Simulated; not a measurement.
# Au3N: the cost of one run

Method: DFT PBE, scalar-relativistic, plane waves, PAW.

The COD cell was measured well above room temperature, so it is larger than a cold one.

4 further runs of the same task are left out: 4 set aside as unsound or not needed.

**1. Starting point**

It takes space group Cm (No. 8, monoclinic). The conventional cell has a = 4.158 Å, b = 4.158 Å, c = 21.113 Å, α = 90.00°, β = 90.00°, γ = 90.00°. Around Au (site symmetry m) lie 8 Au at 2.92 to 2.94 Å. Au (site symmetry m) is surrounded by 12 Au at 2.92 to 2.94 Å. Au (site symmetry m) has 1 N at 1.74 Å as nearest neighbours. Around N (site symmetry m) lie 1 Au at 1.74 Å.

As a file:

```xyz
4
Lattice="2.9402 0.0000 0.0000 0.0000 2.9402 0.0000 0.0000 0.0000 21.1129" Properties=species:S:1:pos:R:3 pbc="T T T"
Au    1.4701    1.4701    4.0000
Au    0.0000    0.0000    6.0565
Au    1.4701    1.4701    8.1129
N     1.9601    1.9601    9.7129
```

This is the geometry of the first run shown, built on a cell relaxed beforehand with the same method.

**2. Plan of the line**

Atoms count from 1 in the order of the input.

N is moved along a line over the surface and along the normal, above a rigid substrate.

The axes are (1) position of N4 along the diagonal of the surface cell, from above Au3: 6 values from 0.00 to 3.47 Å, periodic; (2) height of N4 above the plane of Au3: 8 values from −0.30 to 3.83 Å.

Nothing else is relaxed. Points are written as (first, second).

**3. Grid point (0.69 Å, 1.60 Å)**

A dipole layer in the vacuum cancels the field that periodic copies would set up if the slab's two faces differ.

Contents of input.yaml:

```yaml
crystal:
  lattice:
    - [2.9402049745, 0.0, 0.0]
    - [0.0, 2.9402049745, 0.0]
    - [0.0, 0.0, 21.11292422]
  atoms:
    - { symbol: Au, position: [0.5, 0.5, 0.1894574128] }
    - { symbol: Au, position: [0.0, 0.0, 0.286860953] }
    - { symbol: Au, position: [0.5, 0.5, 0.3842634083] }
    - { symbol: "N", position: [0.6666666667, 0.6666666667, 0.4600463734] }
basis:
  ecutwfc: 420
kpoints:
  mp_grid: { grid: [9, 9, 1] }
hamiltonian:
  xc: pbe
scf:
  occupations: { method: gaussian, width: 0.1 }
output:
  forces: true
  eigenvalues: true
efield:
  axis: 3
  dipole_correction: true
  ramp_width: 0.04
```

Started as:

```sh
$ dft run input.yaml --threads 1 --pin off --max-ram 3072MiB --backend cpu --events-out ev --progress --plain --runs-dir out
```

Q: Estimate wall time and peak memory on 1 thread of Arm Neoverse V1, shared host.

About 17 s, with a peak of 0.4 GiB.
